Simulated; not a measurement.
# Ni4H2O9: reference runs

Aim: a first look at Ni4H2O9 with PBE, on the cell as given.

Everything below comes from runs of the program. Logs are shortened: lines on timing, memory, paths and dates and some standing lists are left out, and cuts for length are marked.

## Step 1: The cell of the first run

The cell holds a slab with vacuum, 15 atoms: a = 5.628 Å, b = 5.629 Å, c = 21.374 Å, α = 90.00°, β = 90.00°, γ = 119.99°.

## Step 2: Single point, PBE, collinear spin, ferromagnetic start

Contents of input.yaml:

```yaml
crystal:
  lattice:
    - [5.6282, 0.0, 0.0]
    - [-2.8141, 4.8754, 0.0]
    - [0.0, 0.0, 21.37439322]
  atoms:
    - { symbol: O, position: [0.4957618124, 0.4915236247, 0.3742796307] }
    - { symbol: O, position: [0.4957618124, 0.9915236247, 0.3742796307] }
    - { symbol: O, position: [0.9957618124, 0.4915236247, 0.3742796307] }
    - { symbol: O, position: [0.9957618124, 0.9915236247, 0.3742796307] }
    - { symbol: Ni, position: [0.164839808, 0.329679616, 0.4231861235], spin: 1.0 }
    - { symbol: Ni, position: [0.164839808, 0.829679616, 0.4231861235], spin: 1.0 }
    - { symbol: Ni, position: [0.664839808, 0.329679616, 0.4231861235], spin: 1.0 }
    - { symbol: Ni, position: [0.664839808, 0.829679616, 0.4231861235], spin: 1.0 }
    - { symbol: O, position: [0.3339178037, 0.6678356073, 0.4720926164] }
    - { symbol: O, position: [0.3339178037, 0.1678356073, 0.4720926164] }
    - { symbol: O, position: [0.8339178037, 0.6678356073, 0.4720926164] }
    - { symbol: O, position: [0.8339178037, 0.1678356073, 0.4720926164] }
    - { symbol: O, position: [0.8379408587, 0.196430499, 0.5871227824] }
    - { symbol: H, position: [0.8339178037, 0.1678356073, 0.5413343481] }
    - { symbol: H, position: [1.0065586583, 0.1988767529, 0.6013921933] }
hamiltonian:
  xc: pbe
  pseudopotentials: { kind: paw }
magnetization:
  spin_polarized: true
kpoints:
  mp_grid: { grid: [6, 6, 1] }
scf:
  occupations: { method: fermi_dirac, width: 0.05 }
output:
  forces: true
  eigenvalues: true
  write_density: true
  write_potential: true
  elf: true
  volumetric_format: npy
efield:
  axis: 3
  dipole_correction: true
  ramp_width: 0.04
```

Potentials or basis: built-in PAW.

The run is started by

```sh
dft run input.yaml --threads 4 --pin off --max-ram 11264MiB --backend cpu --events-out ev --progress --plain --runs-dir out
```

Standard output:

```text
Warning: RAYON_NUM_THREADS=4 ignored (pool sized by the plan → 4); use --threads N
Engine: dft, aarch64-unknown-linux-gnu
Pseudopotentials: kind: paw
Pseudopotential: O, paw, valence charge 6, recommended cutoff 420 eV (normal), O.paw
Pseudopotential: Ni, paw, valence charge 18, recommended cutoff 420 eV (normal), Ni.paw
Pseudopotential: H, paw, valence charge 1, recommended cutoff 420 eV (normal), H.paw
Functional definition: PBE
  parameter kappa = 0.804
  parameter beta = 0.06672455060314922
  exchange = pbe_x(kappa = kappa, mu = beta*pi^2/3)
  correlation = pbe_c(beta = beta)
Crystal: 15 atoms, lattice volume = 586.507 Å³
Basis set: ecut = 420 eV, 11543 PW (Γ), exchange–correlation on 80×80×288 points (8 copies of the dense FFT grid, shifted against one another)
Bands: 81, of which v1, the nominal top of the filled ones, is band 64 counted from 1 (63 counted from 0)
Symmetry: 1 space group operations
k-points: 20 of 36 (time reversal used)
Non-local potential: O, projectors of the file, l = 0: 2, l = 1: 2, l = 2: 1
Non-local potential: Ni, projectors of the file, l = 0: 3, l = 1: 2, l = 2: 3, l = 3: 1
Non-local potential: H, projectors of the file, l = 0: 2, l = 1: 1
[... 78 lines left out ...]
  E_paw        = -7899.535169  (= ΣΔE_a)
  E_vpaw       = -2347.562746  (= ΣTr[D̂ρ^β])
  E_aug_tail   = 0.020081  (compensation charges beyond the density's cutoff)
  E_efield     = 0.000394  (sawtooth field / dipole correction)
  E_vefield    = -2.329762  (∫n·V_field dr)
  E_ewald      = 54275.930935
  E_smearing   = -0.012356  (= −TS)
  E_closure    = -0.000000  (closes the sum)
  Σ components = -28485.451622   (vs F -28485.451622, Δ=0.00e0)
--- Forces (eV/Å), atoms counted from 1 ---
  atom   1  O     -0.02252626     0.11092892     1.63391161
  atom   2  O     -0.00837089     0.23238192     1.60761885
  atom   3  O     -0.00249235     0.20440198     1.63125462
  atom   4  O      0.01411167     0.22602083     1.60331860
  atom   5  Ni     0.19015542     0.09367655    -0.14765497
  atom   6  Ni    -0.00521297    -0.01583429    -0.00191359
  atom   7  Ni    -0.17003685     0.09005604    -0.12443711
  atom   8  Ni     0.00597098    -0.11750473    -0.12694173
  atom   9  O     -0.00139344    -0.21706063    -1.60626882
  atom  10  O     -0.01355764    -0.21389959    -1.60624591
  atom  11  O      0.00364564    -0.20439982    -1.61167917
  atom  12  O      0.01741939    -0.24933973    -2.32619560
  atom  13  O      0.81087820     0.05553666     0.91273081
  atom  14  H     -0.03560456     0.00783811     0.33703491
  atom  15  H     -0.78299441    -0.00280133    -0.17452489
  max |Σ_I F_I| component: 8.08e-6 eV/Å
--- Band table (eV; the first three rows and the last of 40) ---
  k-point 0 ↑: bands = ["-108.8252", "-108.8134", "-108.7955", "-108.7432", "-69.2573", "-69.2234", "-69.2208", "-69.2113", "-69.1912", "-69.1711", "-69.1589", "-69.1216", "-69.0853", "-69.0727", "-69.0555", "-69.0034", "-23.7178", "-22.5861", "-22.0543", "-22.0291", "-22.0204", "-22.0085", "-21.9705", "-21.9572", "-21.7136", "-10.9867", "-10.8437", "-10.8138", "-10.5314", "-9.6817", "-9.4803", "-9.3960", "-9.1763", "-9.1532", "-9.1050", "-9.0113", "-9.0018", "-8.9943", "-8.4623", "-8.4387", "-8.3877", "-7.0523", "-6.9936", "-6.9645", "-6.9383", "-6.7240", "-6.6860", "-6.6686", "-6.6228", "-6.4426", "-6.4381", "-6.3905", "-6.2834", "-6.2565", "-6.2522", "-6.2460", "-5.7675", "-5.7162", "-5.6943", "-5.6785", "-5.6140", "-5.5992", "-5.2472", "-4.1482", "-3.3332", "-3.2896", "-3.2474", "-3.0059", "-2.9836", "-2.9170", "-2.9101", "-2.7828", "2.0120", "2.7267", "3.4836", "4.1301", "4.2771", "5.5660", "5.6678", "6.4741", "6.7090"]
  k-point 1 ↑: bands = ["-108.8252", "-108.8134", "-108.7956", "-108.7432", "-69.2569", "-69.2231", "-69.2194", "-69.2095", "-69.1922", "-69.1729", "-69.1593", "-69.1224", "-69.0853", "-69.0727", "-69.0556", "-69.0035", "-23.6396", "-22.6136", "-22.2254", "-22.0907", "-22.0521", "-21.9510", "-21.9108", "-21.8971", "-21.7065", "-10.9058", "-10.7055", "-10.6406", "-10.4240", "-9.6480", "-9.4751", "-9.4452", "-9.3834", "-9.3413", "-9.2392", "-9.1160", "-8.7744", "-8.7437", "-8.3910", "-8.3759", "-8.3213", "-7.4326", "-7.3843", "-7.1468", "-7.0255", "-6.9196", "-6.8727", "-6.8290", "-6.6948", "-6.3696", "-6.2470", "-6.2416", "-6.1723", "-6.1489", "-6.0931", "-6.0536", "-5.8616", "-5.7126", "-5.5888", "-5.5831", "-5.5664", "-5.4944", "-5.1046", "-4.1592", "-3.4131", "-3.3323", "-3.2947", "-3.1436", "-3.1030", "-3.0799", "-2.9360", "-2.8188", "2.2430", "2.9205", "3.6798", "4.3185", "4.4525", "5.6572", "5.8781", "6.0817", "6.5906"]
  k-point 2 ↑: bands = ["-108.8251", "-108.8134", "-108.7956", "-108.7432", "-69.2559", "-69.2226", "-69.2156", "-69.2058", "-69.1942", "-69.1772", "-69.1600", "-69.1242", "-69.0853", "-69.0727", "-69.0557", "-69.0035", "-23.4223", "-22.7559", "-22.4208", "-22.1527", "-22.0737", "-21.9072", "-21.8640", "-21.8525", "-21.6953", "-10.7870", "-10.3464", "-10.2579", "-10.0726", "-9.6831", "-9.6277", "-9.5827", "-9.4210", "-9.3287", "-9.2670", "-9.1204", "-8.6701", "-8.6543", "-8.5058", "-8.2233", "-8.1824", "-8.0966", "-8.0399", "-7.6331", "-7.3326", "-7.1444", "-7.0584", "-6.9793", "-6.5225", "-6.2356", "-6.1150", "-6.0922", "-6.0788", "-6.0386", "-5.9981", "-5.9134", "-5.7259", "-5.5915", "-5.4575", "-5.3629", "-5.3174", "-5.2921", "-5.0375", "-4.1931", "-3.6341", "-3.5774", "-3.4722", "-3.4580", "-3.2931", "-3.2164", "-2.9865", "-2.8895", "2.8149", "3.4726", "4.2521", "4.7554", "4.9214", "5.1205", "5.4738", "6.2146", "6.2705"]
  k-point 19 ↓: bands = ["-108.8257", "-108.8141", "-108.7963", "-108.7504", "-69.2464", "-69.2346", "-69.2120", "-69.2078", "-69.1980", "-69.1738", "-69.1701", "-69.1307", "-69.0857", "-69.0736", "-69.0560", "-69.0108", "-23.1770", "-22.9893", "-22.4640", "-22.1889", "-22.0660", "-21.8905", "-21.8599", "-21.8431", "-21.6751", "-10.7423", "-10.0184", "-9.9557", "-9.8755", "-9.8054", "-9.7786", "-9.6491", "-9.2643", "-9.1085", "-9.0818", "-9.0656", "-8.8435", "-8.7843", "-8.5471", "-8.4982", "-8.3944", "-8.3718", "-8.1510", "-8.1235", "-7.3860", "-7.3481", "-6.9887", "-6.9229", "-6.4140", "-6.2233", "-6.1721", "-6.0329", "-6.0187", "-5.8464", "-5.8334", "-5.8002", "-5.6189", "-5.4327", "-5.3802", "-5.2675", "-5.2490", "-5.1820", "-5.1174", "-4.1385", "-3.7606", "-3.7381", "-3.5380", "-3.5004", "-3.3799", "-3.3476", "-3.1033", "-3.0675", "3.4528", "4.2214", "4.3394", "4.5462", "5.1283", "5.1772", "5.6339", "5.7664", "5.8118"]
```

rho_z.tsv:

```text
# z_ang	rho[e/angstrom^3]	rho_spin[e/angstrom^3]
# format = dft-planar-average/11
# lattice	5.628200000	0.000000000	0.000000000
# lattice	-2.814100000	4.875400000	0.000000000
# lattice	0.000000000	0.000000000	21.374393220
# sites	15
# site	8	1.407050000	2.396374280	8.000000001
# site	8	0.000000000	4.834074280	8.000000001
# site	8	4.221150000	2.396374280	8.000000001
# site	8	2.814100000	4.834074280	8.000000001
# site	28	0.000000000	1.607320000	9.045346609
# site	28	-1.407050000	4.045020000	9.045346609
# site	28	2.814100000	1.607320000	9.045346609
# site	28	1.407050000	4.045020000	9.045346609
# site	8	0.000000000	3.255965720	10.090693219
# site	8	1.407050000	0.818265720	10.090693219
# site	8	2.814100000	3.255965720	10.090693219
# site	8	4.221150000	0.818265720	10.090693219
# site	8	4.163323674	0.957677255	12.549393219
# site	1	4.221150000	0.818265720	11.570693220
# site	1	5.105454370	0.969603721	12.854393219
0.000000	2.732718e-5	1.059932e-8
0.148433	-2.738300e-5	-1.058244e-8
0.296867	2.759150e-5	1.064333e-8
0.445300	-2.765421e-5	-1.062816e-8
0.593733	2.787286e-5	1.068844e-8
0.742166	-2.794279e-5	-1.068255e-8
[... 136 lines left out ...]
21.077527	2.707651e-5	1.056271e-8
21.225960	-2.712849e-5	-1.054055e-8
```

It took 3.5 min on 4 threads of Arm Neoverse V1, shared host; peak memory 2.1 GiB.

Results:

```yaml
Free_energy: -28485.4516 eV
Largest_force: 2.340 eV/Å
Band_gap_on_the_k_mesh: 0.28 eV, indirect (least direct gap 0.37 eV)
Net_moment: 0.01 μB per cell
Absolute_moment: 0.03 μB per cell
Work_function_of_the_upper_face: 7.63 eV
Work_function_of_the_lower_face: 7.30 eV
Dipole_across_the_slab: -0.051 e·Å
```

Forces in eV/Å, atoms in the order of the input:
```
O   -0.023  0.111  1.634
O   -0.008  0.232  1.608
O   -0.002  0.204  1.631
O    0.014  0.226  1.603
Ni   0.190  0.094 -0.148
Ni  -0.005 -0.016 -0.002
Ni  -0.170  0.090 -0.124
Ni   0.006 -0.118 -0.127
O   -0.001 -0.217 -1.606
O   -0.014 -0.214 -1.606
O    0.004 -0.204 -1.612
O    0.017 -0.249 -2.326
O    0.811  0.056  0.913
H   -0.036  0.008  0.337
H   -0.783 -0.003 -0.175
```

Caveat: the starting moments weren't kept.
